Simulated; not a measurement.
**Ti5Al2C3: a two-dimensional strain map**

Aim: for Ti5Al2C3, strain the cell in the xy plane and along z independently.

Method: DFT PBE, scalar-relativistic, plane waves, PAW.

2 further runs of the same task are left out: 1 that didn't finish, 1 set aside as unsound or not needed.

### 1 The structure to begin with

Symmetry: R-3m, No. 166, trigonal system. The conventional cell has a = 3.074 Å, b = 3.074 Å, c = 48.613 Å, α = 90.00°, β = 90.00°, γ = 120.00°. Around Ti (site symmetry -3m) lie 6 C at 2.20 Å. Around Ti (site symmetry 3m) lie 3 C at 2.07 Å. Around Ti (site symmetry 3m) lie 3 C at 2.11 Å. Around Al (site symmetry 3m) lie 6 Ti at 2.89 to 2.91 Å and 6 Al at 3.07 Å. Around C (site symmetry 3m) lie 6 Ti at 2.07 to 2.20 Å. C (site symmetry -3m) is surrounded by 6 Ti at 2.11 Å.

Structure file:

```cif
data_structure
_symmetry_space_group_name_H-M 'P 1'
_symmetry_Int_Tables_number 1
_cell_length_a 16.3012
_cell_length_b 16.3012
_cell_length_c 16.3012
_cell_angle_alpha 10.820
_cell_angle_beta 10.820
_cell_angle_gamma 10.820
_cell_volume 132.60
loop_
_atom_site_label
_atom_site_type_symbol
_atom_site_fract_x
_atom_site_fract_y
_atom_site_fract_z
_atom_site_occupancy
Ti1 Ti 0.50000 0.50000 0.50000 1
Ti2 Ti 0.78462 0.78462 0.78462 1
Ti3 Ti 0.69021 0.69021 0.69021 1
Ti4 Ti 0.30979 0.30979 0.30979 1
Ti5 Ti 0.21538 0.21538 0.21538 1
Al1 Al 0.59611 0.59611 0.59611 1
Al2 Al 0.40389 0.40389 0.40389 1
C1 C 0.85996 0.85996 0.85996 1
C2 C 0.14004 0.14004 0.14004 1
C3 C 0.00000 0.00000 0.00000 1
```

It goes back to an entry of the Materials Project, which need not be the stable form.

This cell was relaxed beforehand with the same method: volume 13.26 Å³/atom, gap on the mesh none (metal).

### 2 The reference cell

The reference gives a free energy of -14333.7228 eV, pressure 0.01 GPa, largest force 0.010 eV/Å and gap on the mesh none (metal). It was computed beforehand with the settings of the runs below.

### 3 The scan: a two-dimensional strain map

The cell is strained by p along both x and y and by q along z, with fractional coordinates fixed.

### 4 p = -0.030, q = -0.030

Input file input.yaml:

```yaml
crystal:
  lattice:
    - [1.4908435336, 0.8607389154, 15.7181869774]
    - [-1.4908435336, 0.8607389154, 15.7181869774]
    - [0.0, -1.7214778308, 15.7181869774]
  atoms:
    - { symbol: Ti, position: [0.5, 0.5, 0.5] }
    - { symbol: Ti, position: [0.7846217765, 0.7846217765, 0.7846217765] }
    - { symbol: Ti, position: [0.6902067761, 0.6902067761, 0.6902067761] }
    - { symbol: Ti, position: [0.3097932239, 0.3097932239, 0.3097932239] }
    - { symbol: Ti, position: [0.2153782235, 0.2153782235, 0.2153782235] }
    - { symbol: Al, position: [0.5961124744, 0.5961124744, 0.5961124744] }
    - { symbol: Al, position: [0.4038875256, 0.4038875256, 0.4038875256] }
    - { symbol: C, position: [0.8599649495, 0.8599649495, 0.8599649495] }
    - { symbol: C, position: [0.1400350505, 0.1400350505, 0.1400350505] }
    - { symbol: C, position: [0.0, 0.0, 0.0] }
basis:
  ecutwfc: 420
kpoints:
  mp_grid: { grid: [12, 12, 12] }
hamiltonian:
  xc: pbe
scf:
  occupations: { method: gaussian, width: 0.15 }
output:
  forces: true
  stress: true
  eigenvalues: true
  write_density: true
  write_potential: true
  elf: true
  volumetric_format: npy
```

Started as:

```sh
$ dft run input.yaml --threads 2 --pin off --max-ram 5120MiB --backend cpu --events-out ev --progress --plain --runs-dir out
```

The program printed:

```text
Warning: RAYON_NUM_THREADS=2 ignored (pool sized by the plan → 2); use --threads N
basis.fft_grid_basis auto: the FFT boxes are laid along the combinations [[1, -1, 0], [0, 1, 0], [0, -1, 1]] of the cell's own vectors, 2.982, 15.812 and 2.982 Å long. The dense box has 20×108×20 points. Along the cell's own vectors, as sized, it would have 108×108×108, 29.16 times as many. Of the 12 symmetry operations that the crystal satisfies within crystal.symmetry.tolerance (time reversal apart; of a slab, those that keep its plane) the dense box along the cell's own vectors carries 12, and the one as laid loses 8 of those. basis.fft_grid_basis: typed keeps the cell's own vectors: state it where this run's energies or levels are differenced outside the engine with another run's, or held beside a run that keeps those vectors. Those combinations have planes normal to reciprocal vector 3, as the cell's own vectors have. Each planar average written beside output.write_density, output.write_potential has a row for each plane of the box: 20. The volumetric files lie along those combinations, not along the cell's own vectors: a cube or XSF file states them, and fields.json those of NumPy files.
Engine: dft, x86_64-unknown-linux-gnu
Pseudopotentials: kind: paw
Pseudopotential: Ti, paw, valence charge 12, recommended cutoff 420 eV (normal), Ti.paw
Pseudopotential: Al, paw, valence charge 3, recommended cutoff 420 eV (normal), Al.paw
Pseudopotential: C, paw, valence charge 4, recommended cutoff 420 eV (normal), C.paw
Functional definition: PBE
  parameter kappa = 0.804
  parameter beta = 0.06672455060314922
  exchange = pbe_x(kappa = kappa, mu = beta*pi^2/3)
  correlation = pbe_c(beta = beta)
Crystal: 10 atoms, lattice volume = 121.020 Å³
Basis set: ecut = 420 eV, 2309 PW (Γ), FFT grids on a1−a2, a2, −a2+a3, exchange–correlation on 40×216×40 points (8 copies of the dense FFT grid, shifted against one another)
Bands: 49, of which v1, the nominal top of the filled ones, is band 39 counted from 1 (38 counted from 0)
Symmetry: 12 space group operations
Space group: R-3m (ITA 166), of the structure as read, at distance tolerance 4.9e-5 Å
k-points: 189 of 1728
Non-local potential: Ti, projectors of the file, l = 0: 3, l = 1: 2, l = 2: 3, l = 3: 1
Non-local potential: Al, projectors of the file, l = 0: 2, l = 1: 2, l = 2: 1
Non-local potential: C, projectors of the file, l = 0: 2, l = 1: 2, l = 2: 1
PAW form: soft (Blöchl's): semilocal exchange-correlation on the pseudo side does not see the compensation charge
PAW one-centre angular grid: Ti, 590 points (default); XC on 64 Gauss nodes
PAW one-centre angular grid: Al, 110 points (default); XC on 64 Gauss nodes
PAW one-centre angular grid: C, 110 points (default); XC on 64 Gauss nodes
Initial density: superposition of atomic densities (neutral atoms: chi_scale 0, normalization atom), corrected by the library's trained network
Initial wavefunctions: pseudopotential atomic-orbital guess
Functional: x = pbe(κ = 0.804, μ = 0.2195149727645171), c = pbe(β = 0.06672455060314922)
SCF iter   1: F=—  HF=-14333.093488 eV  |F-HF|=—  |Δ(HF+E_count)|=         —  Δρ=4.71e-3  dr2=7.79e-2  ethr=1.77e-3  ⟨swp⟩=5.2  Hψ=36715  notcnv=0
preconditioner: auto → Kerker (q_TF=auto, 2.536 Å⁻¹)  [metal: Δε(μ)=0.004 eV  Ē_g=6.041 eV  σ=0.150 eV  W_gap=0.02  n_scr=36 (ndim 8)  ℏωp=20.8 eV  f_vac=0.000  D(μ)=3.39/eV (n_scr^D=10)]
SCF iter   2: F=—  HF=-14333.086037 eV  |F-HF|=—  |Δ(HF+E_count)|=   7.45e-3  Δρ=2.04e-3  dr2=3.12e-2  ethr=9.98e-5  ⟨swp⟩=1.8  Hψ=11069  notcnv=0
SCF iter   3: F=—  HF=-14333.083703 eV  |F-HF|=—  |Δ(HF+E_count)|=   2.33e-3  Δρ=7.02e-4  dr2=7.30e-3  ethr=4.00e-5  ⟨swp⟩=1.5  Hψ=8714  notcnv=0
SCF iter   4: F=—  HF=-14333.083223 eV  |F-HF|=—  |Δ(HF+E_count)|=   4.80e-4  Δρ=3.35e-4  dr2=7.60e-4  ethr=9.36e-6  ⟨swp⟩=1.8  Hψ=10030  notcnv=0
SCF iter   5: F=—  HF=-14333.083172 eV  |F-HF|=—  |Δ(HF+E_count)|=   5.05e-5  Δρ=1.10e-4  dr2=7.52e-5  ethr=9.75e-7  ⟨swp⟩=2.0  Hψ=10909  notcnv=0
SCF iter   6: F=—  HF=-14333.083090 eV  |F-HF|=—  |Δ(HF+E_count)|=   8.23e-5  Δρ=3.43e-5  dr2=4.89e-6  ethr=9.64e-8  ⟨swp⟩=1.5  Hψ=9165  notcnv=0  defer=1
SCF iter   7: F=—  HF=-14333.083090 eV  |F-HF|=—  |Δ(HF+E_count)|=   3.60e-7  Δρ=1.06e-5  dr2=5.03e-7  ethr=6.26e-9  ⟨swp⟩=2.0  Hψ=10435  notcnv=0  defer=1
SCF iter   8: F=-14333.083090 eV  HF=-14333.083090 eV  |F-HF|=1.36e-8  |Δ(HF+E_count)|=   4.54e-8  Δρ=3.03e-6  dr2=1.68e-8  ethr=1.28e-10  ⟨swp⟩=13.4  Hψ=54726  notcnv=0
SCF 1 converged in 8 iterations: F = -14333.083090 eV  dr2 = 1.68e-8
SCF converged after 8 iterations
Free energy (F): -14333.083090 eV
Harris-Foulkes:  -14333.083090 eV  (|F-HF|=1.36e-8)
Internal energy: -14333.044473 eV  (E = F + TS)
E sigma→0 (E₀):  -14333.063781 eV
Entropy (-TS):   -0.038616 eV (-3.862 meV/atom)
Fermi energy:    13.200893 eV
--- Per-component energies (eV) ---
  E_band       = -659.334622
  E_kinetic    = 1704.509439
  E_local      = -7434.461594  (includes V_loc(G=0)·N_el)
  E_nonlocal   = 134.863885
  E_hartree    = 3340.433329
  E_xc         = -725.013548
  E_vxc        = -865.287172  (∫ρ·V_xc dr)
  E_paw        = -6469.350156  (= ΣΔE_a)
  E_vpaw       = -879.820615  (= ΣTr[D̂ρ^β])
  E_aug_tail   = 0.000631  (compensation charges beyond the density's cutoff)
  E_ewald      = -4884.026458
  E_smearing   = -0.038616  (= −TS)
  E_closure    = 0.000000  (closes the sum)
  Σ components = -14333.083090   (vs F -14333.083090, Δ=0.00e0)
--- Forces (eV/Å), atoms counted from 1 ---
  atom   1  Ti    -0.00000000     0.00000000    -0.00000000
  atom   2  Ti     0.00000000    -0.00000000    -1.01810977
  atom   3  Ti    -0.00000000    -0.00000000     0.98685053
  atom   4  Ti     0.00000000     0.00000000    -0.98685053
  atom   5  Ti     0.00000000     0.00000000     1.01810977
  atom   6  Al    -0.00000000    -0.00000000    -0.02271239
  atom   7  Al     0.00000000     0.00000000     0.02271239
  atom   8  C      0.00000000    -0.00000000    -0.20294168
  atom   9  C      0.00000000     0.00000000     0.20294168
  atom  10  C      0.00000000     0.00000000    -0.00000000
  max |Σ_I F_I| component: 2.22e-16 eV/Å
--- Stress (GPa, compression-positive) ---
       18.917433       0.000000      -0.000000
        0.000000      18.917433      -0.000000
        0.000000      -0.000000      19.445971
  P = ⅓ Tr σ = 19.0936 GPa (190.936 kbar)
--- Band table (eV; the first three rows and the last of 189) ---
  k-point 0: bands = ["-43.0862", "-43.0711", "-43.0146", "-42.9675", "-42.9667", "-19.7449", "-19.7003", "-19.4259", "-19.1837", "-19.1259", "-19.1259", "-19.1165", "-19.0909", "-19.0909", "-19.0720", "-19.0720", "-19.0485", "-19.0485", "-19.0254", "-19.0254", "1.1553", "1.8949", "2.7418", "5.2477", "5.3704", "7.6055", "8.0515", "10.1649", "10.2866", "10.2866", "10.7172", "10.7172", "11.1904", "11.6207", "11.6207", "11.9528", "13.8106", "14.0139", "14.0139", "14.0275", "14.2146", "14.2146", "15.1934", "15.1934", "15.2648", "15.2648", "15.2848", "15.2848", "16.2135"]
  k-point 1: bands = ["-43.0799", "-43.0650", "-43.0100", "-42.9646", "-42.9638", "-19.7323", "-19.6911", "-19.4286", "-19.2006", "-19.1599", "-19.1388", "-19.1365", "-19.1107", "-19.1032", "-19.0868", "-19.0795", "-19.0739", "-19.0525", "-19.0508", "-19.0278", "1.2866", "1.9979", "2.8048", "5.3732", "5.4985", "7.7551", "8.1946", "9.8575", "10.3401", "10.3868", "10.5597", "10.7433", "11.1145", "11.5939", "11.5943", "11.9597", "13.7545", "13.8230", "13.9996", "14.0951", "14.1184", "14.3122", "14.7951", "15.0343", "15.0565", "15.2184", "15.4070", "15.4712", "16.2717"]
  k-point 2: bands = ["-43.0623", "-43.0482", "-42.9975", "-42.9569", "-42.9560", "-19.6984", "-19.6672", "-19.4467", "-19.2715", "-19.2448", "-19.2086", "-19.1713", "-19.1505", "-19.1446", "-19.1342", "-19.1192", "-19.1001", "-19.0970", "-19.0593", "-19.0368", "1.6553", "2.2775", "2.9586", "5.7524", "5.8742", "8.1660", "8.5762", "9.5870", "9.8538", "10.4610", "10.5021", "10.7510", "10.7932", "11.5147", "11.6786", "12.0246", "13.2120", "13.4151", "13.7236", "14.2278", "14.2673", "14.4157", "14.5550", "14.7889", "15.0903", "15.2699", "15.4045", "15.5576", "16.3729"]
  k-point 188: bands = ["-43.0862", "-43.0711", "-43.0146", "-42.9675", "-42.9667", "-19.7449", "-19.7002", "-19.4259", "-19.1837", "-19.1259", "-19.1259", "-19.1165", "-19.0909", "-19.0909", "-19.0720", "-19.0720", "-19.0485", "-19.0485", "-19.0255", "-19.0255", "1.1561", "1.8909", "2.7487", "5.1114", "5.5376", "7.4146", "8.2697", "9.9917", "10.2866", "10.2866", "10.7172", "10.7172", "11.6142", "11.6205", "11.6207", "11.6207", "13.8922", "13.9657", "14.0141", "14.0141", "14.2142", "14.2142", "15.1972", "15.1972", "15.2500", "15.2500", "15.2968", "15.2968", "16.2085"]
```

Wall time 55 s (2 threads of Intel Xeon at 2.70GHz, shared host); peak memory 0.99 GiB.

Axes a, b and c in the maps are those of this run's conventional cell (a, b, c = 2.982, 2.982, 47.155 Å).

Density in a lattice plane of the grid's cell (edges 2.98 and 47.15 Å, at 0.000 of the third edge), which holds Ti and Al and C.

Ten even steps from ' ' (0.07 e/Å³) to '@' (10.09 e/Å³):
```
            
            
..          
..          
            
++::      ::
            
            
            
@@++      ++
            
            
            
++::      ::
            
..          
..          
            
            
....      ..
```
Columns run along the first of these edges and rows up along the second, over one cell in 6 and 20 even steps from the bottom left corner. Atoms in the plane (fractional): Ti at (0.00, 0.50), Ti at (1.00, 0.78), Ti at (0.00, 0.69), Ti at (0.00, 0.31), Ti at (0.00, 0.22), Al at (1.00, 0.60), Al at (0.00, 0.40), C at (0.00, 0.86), C at (0.00, 0.14), C at (0.00, 0.00).

ELF in the same plane.

Ten even steps from ' ' (0.00) to '@' (0.77):
```
++++**##**++
==--::::::--
##@@++..++@@
++--++@@++--
**##########
**##..--..##
==--..::::--
--..######..
==::..::..::
  ##..::..##
==::..::..::
--..######..
==--::::..--
**##..--..##
**##########
++--++@@++--
##@@++..++@@
==--::::::--
++++**##**++
  %%%%::%%%%
```
Columns run along the first of these edges and rows up along the second, over one cell in 6 and 20 even steps from the bottom left corner. Atoms in the plane (fractional): Ti at (0.00, 0.50), Ti at (1.00, 0.78), Ti at (0.00, 0.69), Ti at (0.00, 0.31), Ti at (0.00, 0.22), Al at (1.00, 0.60), Al at (0.00, 0.40), C at (0.00, 0.86), C at (0.00, 0.14), C at (0.00, 0.00).

Both are smooth fields of the valence electrons: close to the nuclei they are not physical.

Maxima of ELF outside the ion cores: 0.88 beside Al, off the lines to its neighbours, 1.0 Å from Al; 0.80 beside C, off the lines to its neighbours, 0.7 Å from C; 0.80 in the shell around C, 0.7 Å from C.

### 5 Variant: mp_grid.grid [10, 10, 10], mixing.algorithm broyden, mixing.beta 0.3, mixing.ndim 16

input.yaml, as its differences from that of step 4:

```diff
@@ -19,3 +19,3 @@
 kpoints:
-  mp_grid: { grid: [12, 12, 12] }
+  mp_grid: { grid: [10, 10, 10] }
 hamiltonian:
@@ -24,9 +24,6 @@
   occupations: { method: gaussian, width: 0.15 }
+  mixing: { algorithm: broyden, beta: 0.3, ndim: 16 }
 output:
   forces: true
+  eigenvalues: true
   stress: true
-  eigenvalues: true
-  write_density: true
-  write_potential: true
-  elf: true
-  volumetric_format: npy
```

Started as:

```sh
$ dft run input.yaml --threads 2 --pin off --max-ram 5120MiB --backend cpu --events-out ev --progress --plain --runs-dir out
```

The program printed, shortened:

```text
Warning: RAYON_NUM_THREADS=2 ignored (pool sized by the plan → 2); use --threads N
[...]
Pseudopotentials: kind: paw
Pseudopotential: Ti, paw, valence charge 12, recommended cutoff 420 eV (normal), Ti.paw
Pseudopotential: Al, paw, valence charge 3, recommended cutoff 420 eV (normal), Al.paw
Pseudopotential: C, paw, valence charge 4, recommended cutoff 420 eV (normal), C.paw
Functional definition: PBE
[...]
Crystal: 10 atoms, lattice volume = 121.020 Å³
[...]
  atom   5  Ti     0.00000000     0.00000000     0.99684519
  atom   6  Al     0.00000000    -0.00000000    -0.03672856
  atom   7  Al     0.00000000     0.00000000     0.03672856
  atom   8  C      0.00000000    -0.00000000    -0.19264643
[...]
--- Stress (GPa, compression-positive) ---
       18.904836       0.000000       0.000000
        0.000000      18.904836      -0.000000
        0.000000      -0.000000      19.443303
  P = ⅓ Tr σ = 19.0843 GPa (190.843 kbar)
--- Band table (eV; the first three rows and the last of 116) ---
[...]
```

Wall time 26 s (2 threads of Intel Xeon at 2.70GHz, shared host); peak memory 0.76 GiB.

```
    run     ending  energy change  pressure (GPa)  gap (eV)  force (eV/Å)  cycles  time
 step 4  converged              0            19.1      0.00          1.02       8  55 s
variant  converged  -1.1 meV/atom            19.1      0.00          1.00      11  26 s
```

Changing the k-point mesh and mixing moves the energy by -1.1 meV/atom, and the largest force goes from 1.02 to 1.00 eV/Å. The energy is not variational in the mesh, so the sign tells nothing. Of the settings changed, the mesh is the one that moves energies this far.

### 6 At p = -0.030, q = 0.000

input.yaml, as its differences from that of step 4:

```diff
@@ -2,5 +2,5 @@
   lattice:
-    - [1.4908435336, 0.8607389154, 15.7181869774]
-    - [-1.4908435336, 0.8607389154, 15.7181869774]
-    - [0.0, -1.7214778308, 15.7181869774]
+    - [1.4908435336, 0.8607389154, 16.2043164715]
+    - [-1.4908435336, 0.8607389154, 16.2043164715]
+    - [0.0, -1.7214778308, 16.2043164715]
   atoms:
@@ -28,5 +28 @@
   eigenvalues: true
-  write_density: true
-  write_potential: true
-  elf: true
-  volumetric_format: npy
```

Started as:

```sh
$ dft run input.yaml --threads 2 --pin off --max-ram 5120MiB --backend cpu --events-out ev --progress --plain --runs-dir out
```

The program printed, shortened:

```text
[...]
SCF converged after 8 iterations
Free energy (F): -14333.382004 eV
[...]
E sigma→0 (E₀):  -14333.361736 eV
Entropy (-TS):   -0.040537 eV (-4.054 meV/atom)
Fermi energy:    12.796074 eV
[...]
--- Forces (eV/Å), atoms counted from 1 ---
  atom   1  Ti    -0.00000000    -0.00000000     0.00000000
  atom   2  Ti     0.00000000    -0.00000000    -0.52300152
  atom   3  Ti     0.00000000    -0.00000000     0.43886843
[...]
  atom   5  Ti     0.00000000     0.00000000     0.52300152
  atom   6  Al     0.00000000    -0.00000000    -0.02213402
  atom   7  Al     0.00000000     0.00000000     0.02213402
  atom   8  C      0.00000000    -0.00000000    -0.23258874
[...]
--- Stress (GPa, compression-positive) ---
       14.651776       0.000000       0.000000
        0.000000      14.651776       0.000000
        0.000000       0.000000       6.415077
  P = ⅓ Tr σ = 11.9062 GPa (119.062 kbar)
--- Band table (eV; the first three rows and the last of 189) ---
[...]
```

Run time: 40 s. Hardware: 2 threads of Intel Xeon at 2.70GHz, shared host; peak memory 1 GiB.

### 7 Point p = -0.030, q = 0.030

input.yaml, as its differences from that of step 6:

```diff
@@ -2,5 +2,5 @@
   lattice:
-    - [1.4908435336, 0.8607389154, 16.2043164715]
-    - [-1.4908435336, 0.8607389154, 16.2043164715]
-    - [0.0, -1.7214778308, 16.2043164715]
+    - [1.4908435336, 0.8607389154, 16.6904459656]
+    - [-1.4908435336, 0.8607389154, 16.6904459656]
+    - [0.0, -1.7214778308, 16.6904459656]
   atoms:
```

Started as:

```sh
$ dft run input.yaml --threads 2 --pin off --max-ram 5120MiB --backend cpu --events-out ev --progress --plain --runs-dir out
```

The program printed, shortened:

```text
Warning: RAYON_NUM_THREADS=2 ignored (pool sized by the plan → 2); use --threads N
[...]
Pseudopotentials: kind: paw
Pseudopotential: Ti, paw, valence charge 12, recommended cutoff 420 eV (normal), Ti.paw
Pseudopotential: Al, paw, valence charge 3, recommended cutoff 420 eV (normal), Al.paw
Pseudopotential: C, paw, valence charge 4, recommended cutoff 420 eV (normal), C.paw
Functional definition: PBE
[...]
Crystal: 10 atoms, lattice volume = 128.506 Å³
[...]
  atom   5  Ti     0.00000000     0.00000000     0.05838373
  atom   6  Al     0.00000000    -0.00000000    -0.02148010
  atom   7  Al     0.00000000     0.00000000     0.02148010
  atom   8  C      0.00000000    -0.00000000    -0.23926243
[...]
--- Stress (GPa, compression-positive) ---
       11.126047       0.000000       0.000000
        0.000000      11.126047      -0.000000
        0.000000      -0.000000      -4.910849
  P = ⅓ Tr σ = 5.7804 GPa (57.804 kbar)
--- Band table (eV; the first three rows and the last of 189) ---
[...]
```

Run time: 40 s. Hardware: 2 threads of Intel Xeon at 2.70GHz, shared host; peak memory 1 GiB.

### 8 At p = 0.000, q = -0.030

input.yaml, as its differences from that of step 7:

```diff
@@ -2,5 +2,5 @@
   lattice:
-    - [1.4908435336, 0.8607389154, 16.6904459656]
-    - [-1.4908435336, 0.8607389154, 16.6904459656]
-    - [0.0, -1.7214778308, 16.6904459656]
+    - [1.5369520965, 0.8873597066, 15.7181869774]
+    - [-1.5369520965, 0.8873597066, 15.7181869774]
+    - [0.0, -1.7747194132, 15.7181869774]
   atoms:
```

Started as:

```sh
$ dft run input.yaml --threads 2 --pin off --max-ram 5120MiB --backend cpu --events-out ev --progress --plain --runs-dir out
```

The program printed, shortened:

```text
[...]
SCF converged after 8 iterations
Free energy (F): -14333.586877 eV
[...]
E sigma→0 (E₀):  -14333.566692 eV
Entropy (-TS):   -0.040370 eV (-4.037 meV/atom)
Fermi energy:    12.278087 eV
[...]
--- Forces (eV/Å), atoms counted from 1 ---
  atom   1  Ti     0.00000000     0.00000000     0.00000000
  atom   2  Ti     0.00000000    -0.00000000    -0.45383923
  atom   3  Ti     0.00000000    -0.00000000     0.50286332
[...]
  atom   5  Ti     0.00000000     0.00000000     0.45383923
  atom   6  Al     0.00000000    -0.00000000    -0.00480668
  atom   7  Al     0.00000000     0.00000000     0.00480668
  atom   8  C      0.00000000    -0.00000000     0.02570563
[...]
--- Stress (GPa, compression-positive) ---
        3.102770       0.000000      -0.000000
        0.000000       3.102770      -0.000000
       -0.000000      -0.000000      11.145587
  P = ⅓ Tr σ = 5.7837 GPa (57.837 kbar)
--- Band table (eV; the first three rows and the last of 189) ---
[...]
```

It took 37 s on 2 threads of Intel Xeon at 2.70GHz, shared host; peak memory 1 GiB.

(Part 1 of 3 ends here.)
